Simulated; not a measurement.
# SiC: two normal modes frozen in

How does the energy of SiC (F-43m, No. 216; 4 atoms in the cell) change over two coordinates at once? A grid of runs gives the map.

The COD entry's cell or inner coordinates are ideal or old and differ from later refinements, so a difference from it is no clean test against experiment.

Method: DFT LDA, scalar-relativistic, plane waves, PAW.

4 further runs of the same task are left out: 4 set aside as unsound or not needed.

**What was measured.**

“On-Demand CMOS-Compatible Fabrication of Ultrathin Self-Aligned SiC Nanowire Arrays”, 2018, pmc:6267454 quotes, for a powder of SiC: lattice constant a 4.3589 Å.

The runs below are set against these values where they give the same quantity.

## 1. The structure to begin with

Symmetry: F-43m, No. 216, cubic system. Conventional cell: a = 4.348 Å, b = 4.348 Å, c = 4.348 Å, α = 90.00°, β = 90.00°, γ = 90.00°. Si (site symmetry -43m) is surrounded by 4 C at 1.88 Å. Around C (site symmetry -43m) lie 4 Si at 1.88 Å.

Structure file:

```
Si C
1.0
     0.00000    2.17400    2.17400
     2.17400    0.00000    2.17400
     2.17400    2.17400    0.00000
Si C
1 1
Cartesian
  0.0000 0.0000 0.0000
  3.2610 3.2610 3.2610
```

The structure comes from the Crystallography Open Database.

## 2. Probe: one point at the start

Input file input.yaml:

```yaml
crystal:
  lattice:
    - [0.0, 2.174, 2.174]
    - [2.174, 0.0, 2.174]
    - [2.174, 2.174, 0.0]
  atoms:
    - { symbol: Si, position: [0.0, 0.0, 0.0] }
    - { symbol: C, position: [0.75, 0.75, 0.75] }
basis:
  ecutwfc: 520.0
kpoints:
  mp_grid: { grid: [8, 8, 8] }
hamiltonian:
  xc: lda
  pseudopotentials: { kind: paw, paw: { folder: soft_1 } }
scf:
  occupations: { method: gaussian, width: 0.1 }
output:
  forces: true
  stress: true
  eigenvalues: true
```

Command:

```console
> dft run input.yaml --threads 1 --pin off --max-ram 2048MiB --backend cpu --events-out ev --progress --plain --runs-dir out
```

What it wrote, shortened:

```text
Warning: <dir> the record states the generating functional pbe (its physics header spells it `PBE`), which answers neither for hamiltonian.xc's functional nor for the lda family's — results may be inconsistent (PPs are generated against a specific XC)
[...]
Warning: RAYON_NUM_THREADS=1 ignored (pool sized by the plan → 1); use --threads N
[...]
Pseudopotentials: kind: paw
Pseudopotential: Si, paw, valence charge 4, recommended cutoff 420 eV (normal), <dir>
Pseudopotential: C, paw, valence charge 4, recommended cutoff 420 eV (normal), <dir>
Functional definition: SPW92
[...]
Crystal: 2 atoms, lattice volume = 20.550 Å³
Basis set: ecut = 520 eV, 537 PW (Γ)
Bands: 8, of which v1, the nominal top of the filled ones, is band 4 counted from 1 (3 counted from 0)
Symmetry: 24 space group operations
[...]
SCF iter   1: F=—  HF=-853.761686 eV  |F-HF|=—  |Δ(HF+E_count)|=         —  Δρ=1.39e-1  dr2=4.81e0  ethr=3.10e-3  ⟨swp⟩=6.0  Hψ=1925  notcnv=0
[...]
SCF iter   7: F=-852.204097 eV  HF=-852.204097 eV  |F-HF|=3.22e-10  |Δ(HF+E_count)|=   2.58e-8  Δρ=4.87e-6  dr2=1.83e-9  ethr=1.25e-9  ⟨swp⟩=4.0  Hψ=687  notcnv=0
[...]
SCF converged after 7 iterations
Free energy (F): -852.204097 eV
[...]
E sigma→0 (E₀):  -852.204097 eV
Fermi energy:    9.988814 eV
[...]
--- Forces (eV/Å), atoms counted from 1 ---
  atom   1  Si    -0.00000000     0.00000000     0.00000000
  atom   2  C      0.00000000    -0.00000000    -0.00000000
[...]
--- Stress (GPa, compression-positive) ---
       -2.938685      -0.000000      -0.000000
       -0.000000      -2.938685       0.000000
       -0.000000       0.000000      -2.938685
  P = ⅓ Tr σ = -2.9387 GPa (-29.387 kbar)
--- Band table (eV; the first three rows and the last of 29) ---
  k-point 0: bands = ["-6.0446", "9.3335", "9.3335", "9.3335", "15.6749", "16.5757", "16.5757", "16.5757"]
[...]
```

It took 0.4 s on 1 thread of AMD EPYC 9R45 (Zen 5), shared host; peak memory 0.31 GiB.

From the probe: pressure -2.9 GPa, largest force 0.00 eV/Å, gap on this mesh 1.31 eV. The gap decides the next run's mesh: 12×12×12 points and a smearing of 0.02 eV.

## 3. Relaxing cell and atoms

input.yaml, as its differences from that of step 2:

```diff
@@ -11,3 +11,3 @@
 kpoints:
-  mp_grid: { grid: [8, 8, 8] }
+  mp_grid: { grid: [12, 12, 12] }
 hamiltonian:
@@ -16,3 +16,3 @@
 scf:
-  occupations: { method: gaussian, width: 0.1 }
+  occupations: { method: gaussian, width: 0.02 }
 output:
@@ -21 +21,6 @@
   eigenvalues: true
+relax:
+  adjacent_minimum: "off"
+  f_tol: 0.005
+  max_steps: 80
+  cell: { stress_tol: 0.05 }
```

Command:

```console
> dft run input.yaml --threads 1 --pin off --max-ram 2048MiB --backend cpu --events-out ev --progress --plain --runs-dir out
```

What it wrote:

```text
Warning: <dir> the record states the generating functional pbe (its physics header spells it `PBE`), which answers neither for hamiltonian.xc's functional nor for the lda family's — results may be inconsistent (PPs are generated against a specific XC)
Warning: <dir> the record states the generating functional pbe (its physics header spells it `PBE`), which answers neither for hamiltonian.xc's functional nor for the lda family's — results may be inconsistent (PPs are generated against a specific XC)
Warning: RAYON_NUM_THREADS=1 ignored (pool sized by the plan → 1); use --threads N
Engine: dft, x86_64-unknown-linux-gnu
Pseudopotentials: kind: paw
Pseudopotential: Si, paw, valence charge 4, recommended cutoff 420 eV (normal), <dir>
Pseudopotential: C, paw, valence charge 4, recommended cutoff 420 eV (normal), <dir>
Functional definition: SPW92
  exchange = slater_x
  correlation = pw_c
Crystal: 2 atoms, lattice volume = 20.550 Å³
Basis set: ecut = 520 eV, 537 PW (Γ)
Bands: 8, of which v1, the nominal top of the filled ones, is band 4 counted from 1 (3 counted from 0)
Symmetry: 24 space group operations
Space group: F-43m (ITA 216), of the structure as read, at distance tolerance 2.7e-5 Å
k-points: 72 of 1728 (time reversal used)
Non-local potential: Si, projectors of the file, l = 0: 2, l = 1: 2, l = 2: 1
Non-local potential: C, projectors of the file, l = 0: 2, l = 1: 2, l = 2: 1
PAW form: soft (Blöchl's): semilocal exchange-correlation on the pseudo side does not see the compensation charge
PAW frozen core: Si, regenerated for the run's functional, and the local potential with it (the file was generated under x = pbe(κ = 0.804, μ = 0.2195149727645171), c = pbe(β = 0.06672455060314922))
PAW frozen core: C, regenerated for the run's functional, and the local potential with it (the file was generated under x = pbe(κ = 0.804, μ = 0.2195149727645171), c = pbe(β = 0.06672455060314922))
PAW one-centre angular grid: Si, 110 points (default); XC on 64 Gauss nodes
PAW one-centre angular grid: C, 110 points (default); XC on 64 Gauss nodes
Initial density: superposition of atomic densities (chi_scale 0.1, normalization cell, long waves kept (reshape's long-wave potential 0.00 eV rms))
Initial wavefunctions: pseudopotential atomic-orbital guess
Functional: x = slater, c = lda
SCF iter   1: F=—  HF=-853.761933 eV  |F-HF|=—  |Δ(HF+E_count)|=         —  Δρ=1.39e-1  dr2=4.81e0  ethr=3.10e-3  ⟨swp⟩=6.1  Hψ=4994  notcnv=0
preconditioner: auto → none  [insulator: Δε(μ)=3.337 eV  Ē_g=14.728 eV  σ=0.020 eV  W_gap=1.00  n_scr=0 (ndim 8)  ℏωp=23.2 eV  f_vac=0.000  D(μ)=0.00/eV (n_scr^D=0)  ε∞_Penn≈3.5]
SCF iter   2: F=—  HF=-852.314994 eV  |F-HF|=—  |Δ(HF+E_count)|=    1.45e0  Δρ=5.07e-2  dr2=3.49e-1  ethr=3.10e-3  ⟨swp⟩=3.1  Hψ=2000  notcnv=0
SCF iter   3: F=—  HF=-852.213872 eV  |F-HF|=—  |Δ(HF+E_count)|=   1.01e-1  Δρ=1.89e-2  dr2=3.83e-2  ethr=3.10e-3  ⟨swp⟩=2.3  Hψ=1210  notcnv=0
SCF iter   4: F=—  HF=-852.205243 eV  |F-HF|=—  |Δ(HF+E_count)|=   8.63e-3  Δρ=1.36e-3  dr2=1.94e-4  ethr=4.79e-4  ⟨swp⟩=2.0  Hψ=864  notcnv=0
SCF iter   5: F=—  HF=-852.205314 eV  |F-HF|=—  |Δ(HF+E_count)|=   7.07e-5  Δρ=1.68e-4  dr2=1.85e-6  ethr=2.42e-6  ⟨swp⟩=2.4  Hψ=861  notcnv=0
SCF iter   6: F=—  HF=-852.205316 eV  |F-HF|=—  |Δ(HF+E_count)|=   2.22e-6  Δρ=3.37e-5  dr2=1.03e-7  ethr=1.25e-9  ⟨swp⟩=6.6  Hψ=3210  notcnv=0
SCF iter   7: F=-852.205316 eV  HF=-852.205316 eV  |F-HF|=3.32e-10  |Δ(HF+E_count)|=   2.62e-8  Δρ=4.97e-6  dr2=1.90e-9  ethr=1.25e-9  ⟨swp⟩=4.0  Hψ=1696  notcnv=0
SCF 1 converged in 7 iterations: F = -852.205316 eV  dr2 = 1.90e-9
relax step   1: F+E_penalty+E_count = -852.20531576 eV  Δ(F+E_penalty+E_count) = +0.000e0 eV  max|allowed force component| = 3.146e-16 eV/Å  Δτ_max = 0.0000 Å  P = -2.946 GPa  Ω = 20.550 Å³  (7 SCF iters, dr2 threshold 1.00e-7 eV, accepted)
Crystal: 2 atoms, lattice volume = 20.408 Å³
Initial density: handed on by an earlier stage of this run
Initial wavefunctions: those handed on with the density
iter 1 solved again at ethr=1.01e-5 eV; its pass at ethr=3.10e-3 eV (dr2=8.08e-4 eV) is discarded
SCF iter   1: F=—  HF=-852.207526 eV  |F-HF|=—  |Δ(HF+E_count)|=         —  Δρ=1.77e-3  dr2=7.88e-4  ethr=1.01e-5  ⟨swp⟩=1.0  Hψ=5052  notcnv=0
preconditioner: auto → none  [insulator: Δε(μ)=1.330 eV  Ē_g=14.049 eV  σ=0.020 eV  W_gap=1.00  n_scr=0 (ndim 8)  ℏωp=23.2 eV  f_vac=0.000  D(μ)=0.00/eV (n_scr^D=0)  ε∞_Penn≈3.7]
SCF iter   2: F=—  HF=-852.207278 eV  |F-HF|=—  |Δ(HF+E_count)|=   2.48e-4  Δρ=4.96e-4  dr2=4.28e-5  ethr=9.85e-6  ⟨swp⟩=2.3  Hψ=1102  notcnv=0
SCF iter   3: F=—  HF=-852.207262 eV  |F-HF|=—  |Δ(HF+E_count)|=   1.54e-5  Δρ=1.34e-4  dr2=3.06e-6  ethr=5.35e-7  ⟨swp⟩=2.5  Hψ=835  notcnv=0
SCF iter   4: F=-852.207261 eV  HF=-852.207261 eV  |F-HF|=9.72e-9  |Δ(HF+E_count)|=   1.44e-6  Δρ=1.47e-5  dr2=2.65e-8  ethr=2.50e-9  ⟨swp⟩=3.0  Hψ=2248  notcnv=0
SCF 2 converged in 4 iterations: F = -852.207261 eV  dr2 = 2.65e-8
relax step   2: F+E_penalty+E_count = -852.20726068 eV  Δ(F+E_penalty+E_count) = -1.945e-3 eV  max|allowed force component| = 8.558e-17 eV/Å  Δτ_max = 0.0000 Å  P = -1.417 GPa  Ω = 20.408 Å³  energy of the carried Pulay correction = +1.635e-5 eV  (4 SCF iters, dr2 threshold 2.00e-7 eV, accepted)
Crystal: 2 atoms, lattice volume = 20.279 Å³
iter 1 solved again at ethr=8.66e-6 eV; its pass at ethr=3.10e-3 eV (dr2=6.92e-4 eV) is discarded
SCF iter   1: F=—  HF=-852.208066 eV  |F-HF|=—  |Δ(HF+E_count)|=         —  Δρ=1.64e-3  dr2=6.75e-4  ethr=8.66e-6  ⟨swp⟩=1.0  Hψ=5049  notcnv=0
preconditioner: auto → none  [insulator: Δε(μ)=1.323 eV  Ē_g=14.107 eV  σ=0.020 eV  W_gap=1.00  n_scr=0 (ndim 8)  ℏωp=23.3 eV  f_vac=0.000  D(μ)=0.00/eV (n_scr^D=0)  ε∞_Penn≈3.7]
SCF iter   2: F=—  HF=-852.207853 eV  |F-HF|=—  |Δ(HF+E_count)|=   2.14e-4  Δρ=4.58e-4  dr2=3.57e-5  ethr=8.44e-6  ⟨swp⟩=2.3  Hψ=1096  notcnv=0
SCF iter   3: F=—  HF=-852.207840 eV  |F-HF|=—  |Δ(HF+E_count)|=   1.24e-5  Δρ=1.26e-4  dr2=2.66e-6  ethr=4.46e-7  ⟨swp⟩=2.6  Hψ=838  notcnv=0
SCF iter   4: F=-852.207839 eV  HF=-852.207839 eV  |F-HF|=8.71e-9  |Δ(HF+E_count)|=   1.26e-6  Δρ=1.41e-5  dr2=2.43e-8  ethr=2.50e-9  ⟨swp⟩=6.0  Hψ=3108  notcnv=0
SCF 3 converged in 4 iterations: F = -852.207839 eV  dr2 = 2.43e-8
relax step   3: F+E_penalty+E_count = -852.20783884 eV  Δ(F+E_penalty+E_count) = -5.782e-4 eV  max|allowed force component| = 7.401e-17 eV/Å  Δτ_max = 0.0000 Å  P = +0.028 GPa  Ω = 20.279 Å³  energy of the carried Pulay correction = +3.140e-5 eV  (4 SCF iters, dr2 threshold 2.00e-7 eV, accepted)
Initial wavefunctions: pseudopotential atomic-orbital guess (no wavefunctions were taken with the density)
iter 1 solved again at ethr=1.14e-7 eV; its pass at ethr=3.10e-3 eV (dr2=9.15e-6 eV) is discarded
SCF iter   1: F=—  HF=-852.207807 eV  |F-HF|=—  |Δ(HF+E_count)|=         —  Δρ=1.58e-5  dr2=2.44e-8  ethr=1.14e-7  ⟨swp⟩=3.1  Hψ=6844  notcnv=0
preconditioner: auto → none  [insulator: Δε(μ)=1.300 eV  Ē_g=14.099 eV  σ=0.020 eV  W_gap=1.00  n_scr=0 (ndim 8)  ℏωp=23.3 eV  f_vac=0.000  D(μ)=0.00/eV (n_scr^D=0)  ε∞_Penn≈3.7]
SCF iter   2: F=—  HF=-852.207808 eV  |F-HF|=—  |Δ(HF+E_count)|=   8.98e-7  Δρ=8.00e-6  dr2=5.55e-9  ethr=3.05e-10  ⟨swp⟩=1.8  Hψ=688  notcnv=0
SCF iter   3: F=—  HF=-852.207808 eV  |F-HF|=—  |Δ(HF+E_count)|=  1.27e-10  Δρ=1.41e-6  dr2=4.14e-10  ethr=6.94e-11  ⟨swp⟩=2.1  Hψ=870  notcnv=0
SCF iter   4: F=-852.207808 eV  HF=-852.207808 eV  |F-HF|=4.55e-13  |Δ(HF+E_count)|=  1.28e-10  Δρ=2.83e-7  dr2=6.43e-12  ethr=1.00e-12  ⟨swp⟩=4.4  Hψ=2603  notcnv=0
SCF 4 converged in 4 iterations: F = -852.207808 eV  dr2 = 6.43e-12
relax step   4: F+E_penalty+E_count = -852.20780752 eV  Δ(F+E_penalty+E_count) = +3.132e-5 eV  max|allowed force component| = 7.633e-17 eV/Å  Δτ_max = 0.0000 Å  P = +0.030 GPa  Ω = 20.279 Å³  stress off target by 3.01e-2 GPa  SCF on the basis re-selected at this cell (its energy is not comparable with the rows above)  (4 SCF iters)
basis re-selected at this cell: Δ(F+E_penalty+E_count) = +3.132e-5 eV, ΔP = +0.002 GPa vs the last step (what re-selecting the basis moved, of the pressure what is left beyond the Pulay correction that the steps carried, after the strain that the cell walked since its last selection, with what the two solves' SCF thresholds leave and, on support functions, any second-order correction that the steps lacked; it is no measure of the basis error at this ecutwfc). This SCF's stress stands 3.01e-2 GPa from its target on what of the cell is left free (relax.cell.stress_tol is 5.00e-2 GPa) and its largest allowed force component is 7.63e-17 eV/Å (relax.f_tol is 5.00e-3 eV/Å): within both
SCF converged after 4 iterations
Free energy (F): -852.207808 eV
Harris-Foulkes:  -852.207808 eV  (|F-HF|=4.55e-13)
Internal energy: -852.207808 eV  (E = F + TS)
E sigma→0 (E₀):  -852.207808 eV
Fermi energy:    10.150810 eV
--- Per-component energies (eV) ---
  E_band       = 28.650141
  E_kinetic    = 134.300044
  E_local      = -95.837893  (includes V_loc(G=0)·N_el)
  E_nonlocal   = 47.431682
  E_hartree    = 31.332360
  E_xc         = -105.207686
  E_vxc        = -109.121044  (∫ρ·V_xc dr)
  E_paw        = -577.670090  (= ΣΔE_a)
  E_vpaw       = -10.787387  (= ΣTr[D̂ρ^β])
  E_aug_tail   = 0.000011  (compensation charges beyond the density's cutoff)
  E_ewald      = -286.703398
  E_core_change = 0.147163  (= ΣΔE_core)
  E_smearing   = -0.000000  (= −TS)
  E_closure    = -0.000000  (closes the sum)
  Σ components = -852.207808   (vs F -852.207808, Δ=0.00e0)
--- Forces (eV/Å), atoms counted from 1 ---
  atom   1  Si    -0.00000000     0.00000000     0.00000000
  atom   2  C      0.00000000    -0.00000000    -0.00000000
  max |Σ_I F_I| component: 2.31e-17 eV/Å
--- Stress (GPa, compression-positive) ---
        0.030132       0.000000      -0.000000
        0.000000       0.030132       0.000000
       -0.000000       0.000000       0.030132
  P = ⅓ Tr σ = 0.0301 GPa (0.301 kbar)
--- Band table (eV; the first three rows and the last of 72) ---
  k-point 0: bands = ["-5.9816", "9.5006", "9.5006", "9.5006", "15.9982", "16.8356", "16.8356", "16.8356"]
  k-point 1: bands = ["-5.8433", "8.7798", "9.4045", "9.4045", "16.1834", "17.0125", "17.0125", "17.0225"]
  k-point 2: bands = ["-5.4319", "7.1329", "9.1670", "9.1670", "15.9756", "17.3540", "17.3540", "17.9534"]
  k-point 71: bands = ["-0.5293", "2.4343", "4.3879", "4.7096", "14.6676", "19.0228", "19.0490", "19.2134"]
--- Relaxed structure (3 steps of the walk, 3 accepted, 1 SCFs on fresh bases) ---
  F+E_penalty+E_count = -852.20780752 eV   max|allowed force component| = 7.633e-17 eV/Å   (the final SCF, on the basis selected at the relaxed cell)
  cell:  # Å, volume = 20.2791 Å³
    - [-1.9362413725003242e-33, 2.164410539579681, 2.164410539579681]
    - [2.164410539579681, 1.5540884700331547e-33, 2.164410539579681]
    - [2.164410539579681, 2.164410539579681, 1.0700281269080738e-33]
  atoms:
    - { symbol: Si, position: [2.3531515247371634e-34, -1.0981373782106763e-34, -2.7407294229291673e-34] }
    - { symbol: C, position: [0.75, 0.75, 0.75] }
```

It took 2.8 s on 1 thread of AMD EPYC 9R45 (Zen 5), shared host; peak memory 0.36 GiB.

Relaxation path:

| step | E - E(step 1) (eV/cell) | largest force component (eV/Å) | pressure (GPa) | volume (Å³) |
| --- | --- | --- | --- | --- |
| 1 | 0.0000 | 0.0000 | -2.95 | 20.55 |
| 2 | -0.0019 | 0.0000 | -1.42 | 20.41 |
| 3 | -0.0025 | 0.0000 | 0.03 | 20.28 |
| 4 | -0.0025 | 0.0000 | 0.03 | 20.28 |

Step 1 is the start. Step 4 repeats the geometry before it on a plane-wave basis chosen anew for that cell, so its energy need not be comparable with the rows above.

Lengths and angles in the start's conventional setting:

|  | before | after | change |
| --- | --- | --- | --- |
| a (Å) | 4.348 | 4.329 | -0.4 % |
| b (Å) | 4.348 | 4.329 | -0.4 % |
| c (Å) | 4.348 | 4.329 | -0.4 % |
| volume (Å³/atom) | 10.27 | 10.14 | -1.3 % |
| shortest distance (Å) | 1.883 | 1.874 | -0.4 % |
| space group (0.01 Å) | F-43m | F-43m | same |

Forces and stress were held to the start's 24 operations: a distortion of lower symmetry was not tested.

## 4. Reference cell: the relaxed cell repeated 2 times

Input file input.yaml:

```yaml
crystal:
  lattice:
    - [0.0, -2.1644105396, -2.1644105396]
    - [0.0, 2.1644105396, -2.1644105396]
    - [4.3288210792, 0.0, 0.0]
  atoms:
    - { symbol: Si, position: [0.5, 0.5, 0.5] }
    - { symbol: Si, position: [0.0, 0.0, 0.0] }
    - { symbol: C, position: [0.0, 0.5, 0.25] }
    - { symbol: C, position: [0.5, 0.0, 0.75] }
basis:
  ecutwfc: 520.0
kpoints:
  mp_grid: { grid: [10, 10, 6] }
hamiltonian:
  xc: lda
  pseudopotentials: { kind: paw, paw: { folder: soft_1 } }
scf:
  occupations: { method: gaussian, width: 0.05 }
output:
  forces: true
  stress: true
  eigenvalues: true
```

Command:

```console
> dft run input.yaml --threads 1 --pin off --max-ram 2048MiB --backend cpu --events-out ev --progress --plain --runs-dir out
```

What it wrote, shortened:

```text
Warning: <dir> the record states the generating functional pbe (its physics header spells it `PBE`), which answers neither for hamiltonian.xc's functional nor for the lda family's — results may be inconsistent (PPs are generated against a specific XC)
[...]
Warning: RAYON_NUM_THREADS=1 ignored (pool sized by the plan → 1); use --threads N
[...]
Pseudopotentials: kind: paw
Pseudopotential: Si, paw, valence charge 4, recommended cutoff 420 eV (normal), <dir>
Pseudopotential: C, paw, valence charge 4, recommended cutoff 420 eV (normal), <dir>
Functional definition: SPW92
[...]
--- Forces (eV/Å), atoms counted from 1 ---
  atom   1  Si     0.00000000     0.00000000    -0.00000000
  atom   2  Si     0.00000000     0.00000000    -0.00000000
  atom   3  C     -0.00000000    -0.00000000     0.00000000
  atom   4  C     -0.00000000    -0.00000000     0.00000000
[...]
--- Stress (GPa, compression-positive) ---
        0.026747       0.000000       0.000000
        0.000000       0.031255       0.000000
       -0.000000       0.000000       0.031255
  P = ⅓ Tr σ = 0.0298 GPa (0.298 kbar)
--- Band table (eV; the first three rows and the last of 84) ---
  k-point 0: bands = ["-5.9817", "-0.7843", "1.6159", "6.2639", "6.2639", "9.5006", "9.5006", "9.5006", "10.8010", "13.7666", "15.9982", "16.8356"]
[...]
```

Wall time 1.8 s (1 thread of AMD EPYC 9R45 (Zen 5), shared host); peak memory 0.39 GiB.

## 5. Zone-centre phonons by finite displacements

input.yaml, as its differences from that of step 4:

```diff
@@ -20,4 +20,8 @@
 output:
-  forces: true
-  stress: true
   eigenvalues: true
+phonons:
+  method: fd
+  supercell: [1, 1, 1]
+  amplitude: 0.02
+  eigenvectors: true
+  dielectric: false
```

Command:

```console
> dft run input.yaml --threads 1 --pin off --max-ram 2048MiB --backend cpu --events-out ev --progress --plain --runs-dir out
```

What it wrote, shortened:

```text
Warning: <dir> the record states the generating functional pbe (its physics header spells it `PBE`), which answers neither for hamiltonian.xc's functional nor for the lda family's — results may be inconsistent (PPs are generated against a specific XC)
[...]
Warning: RAYON_NUM_THREADS=1 ignored (pool sized by the plan → 1); use --threads N
[...]
Pseudopotentials: kind: paw
Pseudopotential: Si, paw, valence charge 4, recommended cutoff 420 eV (normal), <dir>
Pseudopotential: C, paw, valence charge 4, recommended cutoff 420 eV (normal), <dir>
Functional definition: SPW92
[...]
  symmetry images taken by strict's conditions (phonons.symmetry_images: auto; settled by no image being taken that strict refuses)
  ASR residual: 1.782e-3 → 0.000e0 eV/Å²; symmetrization residual: 8.253e-4 eV/Å²
  largest component of a force at the reference: 9.7e-17 eV/Å
  ASR residual per site (eV/Å²): 1.59e-3 1.59e-3 1.78e-3 1.78e-3
  Γ frequencies (cm⁻¹): 0.00 0.00 0.00 364.82 364.82 635.20 767.68 767.68 797.92 797.92 798.13 830.16
  density of states and harmonic sums: on the 20×20×14 q-mesh, interpolated from the force constants of a 1×1×1 supercell (no non-analytic term)
  largest difference from the sums on the solved wave vectors: F 2.26e-1 eV, S 4.85e-4 and C_V 2.58e-4 eV/K
[...]
```

Run time: 14 s. Hardware: 1 thread of AMD EPYC 9R45 (Zen 5), shared host; peak memory 0.58 GiB.

Wavenumbers in cm⁻¹, from the file of eigenvectors (i: imaginary; no LO–TO term): 1: 0, 2: 0, 3: 0, 4: 365, 5: 365, 6: 635, 7: 768, 8: 768, 9: 798, 10: 798, 11: 798, 12: 830. The cell doubles the primitive one, so its zone centre also holds the primitive cell's point q = (0, 1/2, 1/2). Three modes near zero are the rigid translations.

## 6. Setting up the map

The energy is mapped over two normal modes frozen in (zone-centre modes of the cell shown, which folds in the wave vector (0, 1/2, 1/2) of the primitive cell).

First coordinate, amplitude of mode 4 (365 cm⁻¹), largest displacement: 11 values from −0.060 Å. Second coordinate, amplitude of mode 12 (830 cm⁻¹), largest displacement: 11 values from −0.099 Å.

Nothing else is relaxed (the cell and all other modes fixed). Energies count from the relaxed high-symmetry cell. Points are written as (first, second).

The patterns, per unit of each coordinate (Å):

| atom | x1 | y1 | z1 | x2 | y2 | z2 |
| --- | --- | --- | --- | --- | --- | --- |
| Si1 | 0.000 | 0.000 | 1.000 | 0.000 | 0.000 | 0.000 |
| Si2 | 0.000 | 0.000 | -1.000 | 0.000 | 0.000 | 0.000 |
| C3 | 0.000 | 0.677 | 0.000 | 1.000 | 0.000 | 0.000 |
| C4 | 0.000 | -0.677 | 0.000 | -1.000 | 0.000 | 0.000 |

Of the runs on the grid, 8 are shown in the steps below; the others differ only in the two coordinates.

(Continued in part 2 of 2.)
